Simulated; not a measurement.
# TaN: response to strain

Aim: deform TaN (equal xy, yz and zx engineering shear strains of -1 %) and compute stress, forces and field gradients with LAPW, PAW and all-electron datasets made for the crystal.

Method: DFT PBEsol, scalar-relativistic.

## Step 1: The structure to begin with

Symmetry: P6_3mc, No. 186, hexagonal system. The conventional cell has a = 3.050 Å, b = 3.050 Å, c = 4.940 Å, α = 90.00°, β = 90.00°, γ = 120.00°. Ta (site symmetry 3m) is surrounded by 4 N at 1.85 to 1.90 Å. N (site symmetry 3m) has 4 Ta at 1.85 to 1.90 Å as nearest neighbours.

Coordinates:

```
Ta N
1.0
     3.05000    0.00000    0.00000
    -1.52500    2.64138    0.00000
     0.00000    0.00000    4.94000
Ta N
2 2
Direct
  0.33333 0.66667 0.00000
  0.66667 0.33333 0.50000
  0.33333 0.66667 0.38500
  0.66667 0.33333 0.88500
```

Atoms are numbered in the order of the input: Ta1, Ta2, N3, N4.

## Step 2: The deformed structure

Space group P6_3mc before, P1 after.

## Step 3: Full-potential LAPW

input.yaml reads:

```yaml
crystal:
  lattice:
    - [3.0500010905, -0.0152500054, -0.0152500054]
    - [-1.5382074374, 2.6490034287, -0.0055818894]
    - [-0.0247, -0.0247, 4.94]
  atoms:
    - { symbol: Ta, position: [0.3333333333, 0.6666666667, 0.0] }
    - { symbol: Ta, position: [0.6666666667, 0.3333333333, 0.5] }
    - { symbol: "N", position: [0.3333333333, 0.6666666667, 0.385] }
    - { symbol: "N", position: [0.6666666667, 0.3333333333, 0.885] }
kpoints:
  mp_grid: { grid: [9, 9, 5] }
  band_path:
    path:
      - [0.0, 0.0, 0.0]
      - [0.0, 0.0, 0.5]
      - [-0.5, 0.5, 0.0]
      - [0.0, 0.0, 0.0]
      - [0.0, -0.5, 0.0]
      - [-0.5, 0.0, 0.5]
      - [0.0, 0.0, 0.0]
      - [-0.5, 0.0, 0.0]
      - [0.0, -0.5, 0.5]
    npoints: 5
scf:
  occupations: { method: fermi_dirac, width: 0.01 }
hamiltonian:
  xc: pbesol
  pseudopotentials: { kind: all_electron, lapw: { basis_error: 0.001 } }
output:
  forces: true
  stress: true
  eigenvalues: true
```

Command:

```sh
$ dft run input.yaml --threads 1 --pin off --max-ram 6144MiB --backend cpu --events-out ev --progress --plain --runs-dir out
```

The log of the run:

```text
LAPW: plane waves up to 11.878 Å⁻¹, error target 1.0e-3 eV per atom; small_component_spin mean_spin; N in spheres of 0.752 Å, 7 of its electrons in bands, Dirac shells []; Ta in spheres of 1.083 Å, 45 of its electrons in bands, Dirac shells []
Engine: dft
Pseudopotentials: kind: all_electron
Pseudopotential: Ta, LAPW, valence charge 45, Koelling and Harmon's equation, gaussian nucleus
Pseudopotential: N, LAPW, valence charge 7, Koelling and Harmon's equation, gaussian nucleus
Functional definition: PBEsol
  exchange = pbesol_x
  correlation = pbesol_c
Crystal: 4 atoms, lattice volume = 39.795 Å³
Basis set: ecut = 537.562250154909 eV, 1101 PW (Γ), exchange–correlation at level 2
Bands: 63, of which v1, the nominal top of the filled ones, is band 52 counted from 1 (51 counted from 0)
Symmetry: 1 space group operations
Space group: P1 (ITA 1), of the structure as read, at distance tolerance 3.4e-5 Å
k-points: 203 of 405 (time reversal used)
Non-local potential: Ta, projectors of the file, none
Non-local potential: N, projectors of the file, none
Initial density: superposition of atomic densities (chi_scale 0.1, normalization cell, long waves kept (reshape's long-wave potential 0.00 eV rms))
Initial wavefunctions: plane waves of lowest kinetic energy (no species holds an atomic orbital)
Functional: x = pbesol(κ = 0.804, μ = 0.12345679012345678), c = pbesol(β = 0.046)
iter 1 solved again at ethr=1.32e-2 eV; its pass at ethr=1.00e-1 eV (dr2=1.38e1 eV) is discarded
SCF iter   1: F=—  HF=-851859.920909 eV  |F-HF|=—  |Δ(HF+E_count)|=         —  Δρ=1.80e-1  dr2=1.38e1  ethr=1.32e-2  ⟨swp⟩=2.0  Hψ=81460  notcnv=0
preconditioner: auto → Resta (q_TF=auto, 3.202 Å⁻¹)  ε∞=4.4  [insulator: Δε(μ)=0.040 eV  Ē_g=24.767 eV  σ=0.010 eV  W_gap=0.52  n_scr=22 (ndim 8)  ℏωp=45.6 eV  f_vac=0.000  D(μ)=1.93/eV (n_scr^D=22)  ε∞_Penn≈4.4]
iter 2 solved again at ethr=3.74e-4 eV; its pass at ethr=1.32e-2 eV (dr2=3.89e-1 eV) is discarded
SCF iter   2: F=—  HF=-851854.984268 eV  |F-HF|=—  |Δ(HF+E_count)|=    4.94e0  Δρ=3.41e-2  dr2=3.89e-1  ethr=3.74e-4  ⟨swp⟩=2.0  Hψ=65250  notcnv=0
preconditioner: auto → Kerker (q_TF=auto, 3.202 Å⁻¹)  [metal: Δε(μ)=0.015 eV  Ē_g=25.498 eV  σ=0.010 eV  W_gap=0.35  n_scr=22 (ndim 8)  ℏωp=45.6 eV  f_vac=0.000  D(μ)=2.57/eV (n_scr^D=22)]
SCF iter   3: F=—  HF=-851854.883433 eV  |F-HF|=—  |Δ(HF+E_count)|=         —  Δρ=3.04e-2  dr2=4.31e-1  ethr=3.74e-4  ⟨swp⟩=3.0  Hψ=38791  notcnv=0
the basis was enlarged: its passes take 654.9 KiB over the memory plan, 1 of 1 planned eigensolver slots
SCF iter   4: F=—  HF=-851854.866739 eV  |F-HF|=—  |Δ(HF+E_count)|=   1.67e-2  Δρ=1.56e-2  dr2=1.21e-1  ethr=3.74e-4  ⟨swp⟩=2.8  Hψ=35577  notcnv=0
SCF iter   5: F=—  HF=-851854.761825 eV  |F-HF|=—  |Δ(HF+E_count)|=   1.05e-1  Δρ=4.08e-3  dr2=6.28e-3  ethr=1.16e-4  ⟨swp⟩=3.0  Hψ=40622  notcnv=0
SCF iter   6: F=—  HF=-851854.758459 eV  |F-HF|=—  |Δ(HF+E_count)|=   3.37e-3  Δρ=1.38e-3  dr2=8.65e-4  ethr=6.04e-6  ⟨swp⟩=2.0  Hψ=36748  notcnv=0
SCF iter   7: F=—  HF=-851854.758312 eV  |F-HF|=—  |Δ(HF+E_count)|=   1.48e-4  Δρ=5.43e-4  dr2=1.34e-4  ethr=8.31e-7  ⟨swp⟩=2.0  Hψ=35669  notcnv=0
SCF iter   8: F=—  HF=-851854.758266 eV  |F-HF|=—  |Δ(HF+E_count)|=   4.55e-5  Δρ=1.06e-4  dr2=4.04e-6  ethr=1.29e-7  ⟨swp⟩=3.0  Hψ=37051  notcnv=0
SCF iter   9: F=—  HF=-851854.758266 eV  |F-HF|=—  |Δ(HF+E_count)|=   5.08e-8  Δρ=5.50e-5  dr2=1.46e-6  ethr=3.89e-9  ⟨swp⟩=3.0  Hψ=35748  notcnv=0
SCF iter  10: F=—  HF=-851854.758265 eV  |F-HF|=—  |Δ(HF+E_count)|=   8.09e-7  Δρ=2.74e-5  dr2=3.39e-7  ethr=1.41e-9  ⟨swp⟩=3.0  Hψ=35463  notcnv=0
SCF iter  11: F=-851854.758265 eV  HF=-851854.758265 eV  |F-HF|=5.13e-8  |Δ(HF+E_count)|=   1.68e-7  Δρ=1.49e-5  dr2=6.65e-8  ethr=3.26e-10  ⟨swp⟩=3.0  Hψ=36107  notcnv=0
SCF 1 converged in 11 iterations: F = -851854.758265 eV  dr2 = 6.65e-8
NSCF: frozen V_eff on 41 k-points
SCF converged after 11 iterations
Free energy (F): -851854.758265 eV
Harris-Foulkes:  -851854.758265 eV  (|F-HF|=5.13e-8)
Internal energy: -851854.757371 eV  (E = F + TS)
E sigma→0 (E₀):  -851854.757818 eV
Entropy (-TS):   -0.000894 eV (-0.223 meV/atom)
Fermi energy:    28.174045 eV
--- Per-component energies (eV) ---
  E_band       = -11209.164010
  E_kinetic    = 950558.149631
  E_xc         = -17374.957388
  E_electrostatic = -1785037.949614  (all electrons and nuclei)
  E_smearing   = -0.000894  (= −TS)
  E_closure    = 0.000000  (closes the sum)
  E_atoms      = -851817.803311  (free atoms, spherical and without spin; not in F)
  Σ components = -851854.758265   (vs F -851854.758265, Δ=0.00e0)
  Basis errors (estimates in eV, not in F): energy 4.6e-4 per atom: plane waves 4.2e-4 (2.5e-4 summed), levels above the bands 0.0e0, relativity 2.2e-8, radial functions 4.1e-5, core shells 1.6e-10; eigenvalues (radial functions only) 1.1e-6; not estimated: angular momenta, meshes, grids; target (lapw.basis_error) 1.0e-3; muffin-tin radii N 0.752 Å, Ta 1.083 Å
--- Forces (eV/Å), atoms counted from 1 ---
  atom   1  Ta     0.63394728     0.22811107     2.24781702
  atom   2  Ta    -0.18517001     0.21510834     2.23468515
  atom   3  N      0.13604889    -0.21685372    -2.23751028
  atom   4  N     -0.58481988    -0.22636245    -2.24487388
  max |Σ_I F_I| component: 1.18e-4 eV/Å
--- Stress (GPa, compression-positive) ---
      131.994701       2.193254       0.771411
        2.193254     131.899552       0.755246
        0.771411       0.755246     107.396592
  P = ⅓ Tr σ = 123.7636 GPa (1237.636 kbar)
--- Band table (eV; the first three rows and the last of 203) ---
  k-point 0: bands = ["-506.1144", "-506.1125", "-366.8041", "-366.8036", "-366.8007", "-366.7977", "-366.7973", "-366.7960", "-348.2455", "-348.2452", "-188.5845", "-188.5838", "-188.5815", "-188.5785", "-188.5763", "-188.5745", "-188.5704", "-188.5695", "-188.5692", "-188.5663", "-40.2087", "-40.1140", "-7.9530", "-6.8636", "-6.8603", "-6.6706", "-6.6685", "-6.5990", "7.5954", "8.0059", "8.2295", "8.2614", "8.2624", "8.2645", "8.2649", "8.2865", "8.2890", "8.2917", "8.3208", "8.3214", "8.3368", "8.3400", "9.6009", "10.8338", "19.3536", "19.4214", "19.7230", "20.2945", "20.3803", "20.6428", "27.2682", "27.3540", "27.8789", "30.2985", "30.7820", "30.8558", "32.6844", "33.7510", "34.7363", "34.8897", "38.5282", "38.6370", "38.6951"]
  k-point 1: bands = ["-506.1144", "-506.1125", "-366.8041", "-366.8036", "-366.8007", "-366.7977", "-366.7973", "-366.7960", "-348.2455", "-348.2452", "-188.5845", "-188.5838", "-188.5815", "-188.5785", "-188.5763", "-188.5745", "-188.5704", "-188.5695", "-188.5692", "-188.5663", "-40.1997", "-40.1232", "-7.8368", "-6.8460", "-6.8427", "-6.7441", "-6.6884", "-6.6867", "7.6749", "7.9876", "8.2347", "8.2566", "8.2572", "8.2576", "8.2595", "8.2812", "8.2993", "8.3014", "8.3226", "8.3234", "8.3370", "8.3398", "9.7678", "10.7962", "19.4092", "19.4315", "19.5049", "20.1270", "20.1656", "20.2602", "27.6458", "27.7294", "28.4087", "30.6509", "30.7087", "30.8312", "33.1607", "33.8316", "34.5282", "34.7067", "37.8710", "38.0258", "38.9344"]
  k-point 2: bands = ["-506.1144", "-506.1125", "-366.8041", "-366.8036", "-366.8007", "-366.7977", "-366.7973", "-366.7960", "-348.2455", "-348.2452", "-188.5845", "-188.5838", "-188.5815", "-188.5785", "-188.5763", "-188.5745", "-188.5704", "-188.5695", "-188.5692", "-188.5663", "-40.1762", "-40.1469", "-7.5215", "-7.1059", "-6.8001", "-6.7968", "-6.7349", "-6.7331", "7.8214", "7.9296", "8.2478", "8.2502", "8.2509", "8.2517", "8.2529", "8.2668", "8.3139", "8.3155", "8.3224", "8.3234", "8.3373", "8.3395", "10.1913", "10.6037", "19.1121", "19.3386", "19.5861", "19.6670", "19.8736", "19.9592", "28.6642", "28.7357", "29.5041", "29.9531", "29.9989", "30.5181", "34.3666", "34.7297", "34.9635", "35.1698", "36.3729", "36.5306", "39.2099"]
  k-point 202: bands = ["-506.1144", "-506.1125", "-366.8041", "-366.8036", "-366.8007", "-366.7977", "-366.7973", "-366.7960", "-348.2455", "-348.2452", "-188.5845", "-188.5838", "-188.5815", "-188.5785", "-188.5763", "-188.5745", "-188.5704", "-188.5695", "-188.5692", "-188.5663", "-40.1224", "-40.0882", "-7.8960", "-7.7274", "-7.2744", "-7.1554", "-6.9426", "-6.8337", "8.0808", "8.1665", "8.2470", "8.2537", "8.2656", "8.2726", "8.2739", "8.2815", "8.2903", "8.2957", "8.2992", "8.3018", "8.3081", "8.3240", "11.1832", "11.6557", "18.7348", "19.3131", "20.4604", "21.3132", "21.6604", "22.4395", "25.7095", "27.6646", "28.8317", "29.3984", "30.1337", "31.3981", "33.4843", "34.3018", "34.6957", "35.8653", "37.2807", "38.9284", "41.1752"]
```

Wall time 8.7 min (1 thread of Intel Xeon Platinum 8375C at 2.90GHz (Ice Lake), shared host); peak memory 1.7 GiB.

Read from it: pressure 123.76 GPa; no gap; largest force 2.347 eV/Å.

## Step 4: Frozen-core PAW

input.yaml reads:

```yaml
crystal:
  lattice:
    - [3.0500010905, -0.0152500054, -0.0152500054]
    - [-1.5382074374, 2.6490034287, -0.0055818894]
    - [-0.0247, -0.0247, 4.94]
  atoms:
    - { symbol: Ta, position: [0.3333333333, 0.6666666667, 0.0] }
    - { symbol: Ta, position: [0.6666666667, 0.3333333333, 0.5] }
    - { symbol: "N", position: [0.3333333333, 0.6666666667, 0.385] }
    - { symbol: "N", position: [0.6666666667, 0.3333333333, 0.885] }
kpoints:
  mp_grid: { grid: [9, 9, 5] }
scf:
  occupations: { method: fermi_dirac, width: 0.01 }
hamiltonian:
  xc: pbesol
  pseudopotentials: { kind: paw }
output:
  forces: true
  stress: true
  eigenvalues: true
  efg: { contact_densities: true }
  write_density: true
  write_potential: true
  elf: true
  volumetric_format: npy
```

Command:

```sh
$ dft run input.yaml --threads 1 --pin off --max-ram 6144MiB --backend cpu --events-out ev --progress --plain --runs-dir out
```

The log of the run:

```text
Ta: output.efg is read without spin–orbit coupling, which moves field gradients at and beside such atoms by some per cent and up to a factor of two; PAW files take it under magnetization.noncollinear and magnetization.spin_orbit
[... 1 set-up line as earlier in the session ...]
Pseudopotentials: kind: paw
Pseudopotential: Ta, paw, valence charge 13, recommended cutoff 420 eV (normal)
Pseudopotential: N, paw, valence charge 5, recommended cutoff 420 eV (normal)
[... 3 set-up lines as earlier in the session ...]
Crystal: 4 atoms, lattice volume = 39.795 Å³
Basis set: ecut = 420 eV, 775 PW (Γ), exchange–correlation on 48×48×72 points (8 copies of the dense FFT grid, shifted against one another)
Bands: 22, of which v1, the nominal top of the filled ones, is band 18 counted from 1 (17 counted from 0)
[... 2 set-up lines as earlier in the session ...]
k-points: 203 of 405 (time reversal used)
Non-local potential: Ta, projectors of the file, l = 0: 3, l = 1: 2, l = 2: 2, l = 3: 1
Non-local potential: N, projectors of the file, l = 0: 2, l = 1: 2, l = 2: 1
PAW form: soft (Blöchl's): semilocal exchange-correlation on the pseudo side does not see the compensation charge
PAW frozen core: Ta, regenerated for the run's functional, and the local potential with it (the file was generated under x = pbe(κ = 0.804, μ = 0.2195149727645171), c = pbe(β = 0.06672455060314922))
PAW frozen core: N, regenerated for the run's functional, and the local potential with it (the file was generated under x = pbe(κ = 0.804, μ = 0.2195149727645171), c = pbe(β = 0.06672455060314922))
PAW one-centre angular grid: Ta, 590 points (default); XC on 64 Gauss nodes
PAW one-centre angular grid: N, 110 points (default); XC on 64 Gauss nodes
Initial density: superposition of atomic densities (neutral atoms: chi_scale 0, normalization atom), corrected by the library's trained network
Initial wavefunctions: pseudopotential atomic-orbital guess
[... 1 set-up line as earlier in the session ...]
SCF iter   1: F=—  HF=-20368.767694 eV  |F-HF|=—  |Δ(HF+E_count)|=         —  Δρ=3.54e-2  dr2=4.74e-1  ethr=1.77e-3  ⟨swp⟩=6.0  Hψ=21281  notcnv=0
preconditioner: auto → Kerker (q_TF=auto, 2.683 Å⁻¹)  [metal: Δε(μ)=0.013 eV  Ē_g=10.102 eV  σ=0.010 eV  W_gap=0.30  n_scr=10 (ndim 8)  ℏωp=26.3 eV  f_vac=0.000  D(μ)=2.27/eV (n_scr^D=22)]
SCF iter   2: F=—  HF=-20368.644541 eV  |F-HF|=—  |Δ(HF+E_count)|=   1.23e-1  Δρ=8.12e-3  dr2=2.24e-2  ethr=1.32e-3  ⟨swp⟩=2.1  Hψ=7814  notcnv=0  defer=11
SCF iter   3: F=—  HF=-20368.639590 eV  |F-HF|=—  |Δ(HF+E_count)|=   4.95e-3  Δρ=3.45e-3  dr2=3.03e-3  ethr=6.21e-5  ⟨swp⟩=2.0  Hψ=6823  notcnv=0  defer=11
SCF iter   4: F=—  HF=-20368.639098 eV  |F-HF|=—  |Δ(HF+E_count)|=   4.91e-4  Δρ=5.12e-4  dr2=7.65e-5  ethr=8.41e-6  ⟨swp⟩=2.7  Hψ=7036  notcnv=0  defer=11
SCF iter   5: F=—  HF=-20368.639094 eV  |F-HF|=—  |Δ(HF+E_count)|=   4.02e-6  Δρ=1.45e-4  dr2=5.76e-6  ethr=2.12e-7  ⟨swp⟩=2.6  Hψ=7584  notcnv=0  defer=11
SCF iter   6: F=—  HF=-20368.639093 eV  |F-HF|=—  |Δ(HF+E_count)|=   1.31e-6  Δρ=2.44e-5  dr2=1.51e-7  ethr=1.60e-8  ⟨swp⟩=2.0  Hψ=6385  notcnv=0  defer=11
SCF iter   7: F=-20368.639093 eV  HF=-20368.639093 eV  |F-HF|=3.82e-9  |Δ(HF+E_count)|=   4.85e-9  Δρ=4.22e-6  dr2=5.91e-9  ethr=2.78e-10  ⟨swp⟩=9.1  Hψ=28033  notcnv=0
SCF 1 converged in 7 iterations: F = -20368.639093 eV  dr2 = 5.91e-9
SCF converged after 7 iterations
Free energy (F): -20368.639093 eV
Harris-Foulkes:  -20368.639093 eV  (|F-HF|=3.82e-9)
Internal energy: -20368.638199 eV  (E = F + TS)
E sigma→0 (E₀):  -20368.638646 eV
Entropy (-TS):   -0.000894 eV (-0.224 meV/atom)
Fermi energy:    22.544387 eV
--- Per-component energies (eV) ---
  E_band       = -52.008969
  E_kinetic    = 1042.248877
  E_local      = -1349.542406  (includes V_loc(G=0)·N_el)
  E_nonlocal   = 139.912327
  E_hartree    = 485.748429
  E_xc         = -565.263298
  E_vxc        = -575.431598  (∫ρ·V_xc dr)
  E_paw        = -16799.848215  (= ΣΔE_a)
  E_vpaw       = -280.693465  (= ΣTr[D̂ρ^β])
  E_aug_tail   = 0.000587  (compensation charges beyond the density's cutoff)
  E_ewald      = -3322.377991
  E_core_change = 0.483491  (= ΣΔE_core)
  E_smearing   = -0.000894  (= −TS)
  E_closure    = 0.000000  (closes the sum)
  Σ components = -20368.639093   (vs F -20368.639093, Δ=0.00e0)
--- Forces (eV/Å), atoms counted from 1 ---
  atom   1  Ta     0.64392258     0.23289187     2.27444368
  atom   2  Ta    -0.19064515     0.21708543     2.26154828
  atom   3  N      0.14191604    -0.21945632    -2.26420759
  atom   4  N     -0.59519303    -0.23052379    -2.27175471
  max |Σ_I F_I| component: 2.97e-5 eV/Å
--- Stress (GPa, compression-positive) ---
      134.544889       2.250697       0.785541
        2.250697     134.461440       0.774066
        0.785541       0.774066     109.501665
  P = ⅓ Tr σ = 126.1693 GPa (1261.693 kbar)
--- PAW observables at the nuclei: V_zz in 10²¹ V/m², potentials from the cell's mean, atoms counted from 1 ---
  atom   1  Ta V_zz =   +12.888601   η = 0.2025   by run symmetry: allowed
            electrostatic potential = -14505.391759 V   contact ρ = 8144225.113628 e/Å³
  atom   2  Ta V_zz =   +12.933460   η = 0.0829   by run symmetry: allowed
            electrostatic potential = -14505.392345 V   contact ρ = 8144225.025085 e/Å³
  atom   3  N  V_zz =    +1.033430   η = 0.0757   by run symmetry: allowed
            electrostatic potential = -532.066359 V   contact ρ = 1405.003864 e/Å³
  atom   4  N  V_zz =    +1.035728   η = 0.1733   by run symmetry: allowed
            electrostatic potential = -532.067119 V   contact ρ = 1405.002681 e/Å³
--- Band table (eV; the first three rows and the last of 203) ---
  k-point 0: bands = ["-45.7061", "-45.6091", "-13.5050", "-12.4015", "-12.3981", "-12.2069", "-12.2046", "-12.1339", "3.3432", "4.9549", "13.6827", "13.7505", "14.0591", "14.6362", "14.7225", "14.9989", "21.6443", "21.7286", "22.2021", "24.6620", "25.1691", "25.2424"]
  k-point 1: bands = ["-45.6969", "-45.6184", "-13.3872", "-12.3838", "-12.3803", "-12.2807", "-12.2249", "-12.2229", "3.5859", "4.9010", "13.7404", "13.7655", "13.8380", "14.4798", "14.5069", "14.6028", "22.0224", "22.1052", "22.7349", "25.0183", "25.0965", "25.2075"]
  k-point 2: bands = ["-45.6728", "-45.6428", "-13.0676", "-12.6467", "-12.3375", "-12.3341", "-12.2717", "-12.2697", "4.1467", "4.6568", "13.4512", "13.6854", "13.9217", "14.0028", "14.2130", "14.2988", "23.0434", "23.1144", "23.8376", "24.3373", "24.3819", "24.8605"]
  k-point 202: bands = ["-45.6173", "-45.5822", "-13.4490", "-13.2777", "-12.8165", "-12.6964", "-12.4813", "-12.3707", "5.3701", "5.9075", "13.0763", "13.6473", "14.7993", "15.6513", "16.0052", "16.7884", "20.0731", "22.0292", "23.2008", "23.7618", "24.5067", "25.7787"]
```

Run time: 18 s. Hardware: 1 thread of Intel Xeon Platinum 8375C at 2.90GHz (Ice Lake), shared host; peak memory 0.55 GiB.

Read from it: pressure 126.17 GPa; no gap; largest force 2.375 eV/Å; Vzz Ta1 12.89 (η = 0.20), Ta2 12.93 (η = 0.08), N3 1.03 (η = 0.08), N4 1.04 (η = 0.17) (10²¹ V/m²).

Density in a lattice plane of the grid's cell (edges 3.05 and 4.94 Å, at 0.333 of the third edge), which holds Ta and N.

Values in e/Å³, 12 rows by 8 columns:
```
0.66 0.70 0.68 0.80 2.23 3.75 3.61 1.55
0.45 0.29 0.31 0.61 1.92 3.50 3.20 1.29
0.28 0.19 0.21 0.36 0.85 1.52 1.32 0.63
0.26 0.19 0.20 0.32 0.86 1.67 1.48 0.62
0.43 0.27 0.28 0.69 2.89 4.24 4.12 2.03
0.68 0.45 0.47 1.15 4.07 3.78 4.38 3.05
0.64 0.63 0.62 0.86 2.91 4.36 4.13 1.98
0.45 0.54 0.52 0.45 0.82 1.56 1.32 0.58
0.28 0.33 0.32 0.27 0.26 0.28 0.27 0.25
0.25 0.31 0.30 0.24 0.21 0.21 0.21 0.21
0.43 0.71 0.66 0.39 0.36 0.44 0.42 0.35
0.70 1.16 1.05 0.68 1.02 1.75 1.57 0.85
```
Columns run along the first of these edges and rows up along the second, over one cell in 8 and 12 even steps from the bottom left corner. Atoms in the plane (fractional): Ta at (0.67, 0.50), N at (0.67, 0.88).

ELF in the same plane.

Values, 12 rows by 8 columns:
```
0.23 0.24 0.22 0.42 0.77 0.25 0.46 0.76
0.32 0.11 0.14 0.52 0.77 0.39 0.56 0.77
0.30 0.19 0.21 0.38 0.61 0.68 0.67 0.53
0.17 0.26 0.23 0.16 0.27 0.39 0.37 0.22
0.17 0.27 0.22 0.27 0.70 0.56 0.65 0.63
0.21 0.40 0.32 0.36 0.70 0.11 0.32 0.70
0.24 0.59 0.49 0.25 0.66 0.61 0.67 0.52
0.34 0.59 0.53 0.24 0.29 0.56 0.49 0.19
0.30 0.34 0.33 0.28 0.19 0.16 0.16 0.20
0.16 0.14 0.15 0.19 0.21 0.20 0.20 0.21
0.16 0.33 0.29 0.17 0.30 0.48 0.46 0.23
0.21 0.45 0.38 0.25 0.68 0.78 0.78 0.54
```
Columns run along the first of these edges and rows up along the second, over one cell in 8 and 12 even steps from the bottom left corner. Atoms in the plane (fractional): Ta at (0.67, 0.50), N at (0.67, 0.88).

Both are smooth fields of the valence electrons: close to the nuclei they are not physical.

Outside the cores ELF peaks at 0.80 beside N, off the lines to its neighbours, 0.6 Å from N; 0.80 in the shell around N, 0.6 Å from N; 0.48 between the atoms, 1.8 Å from Ta.

(Part 1 of 2 ends here.)
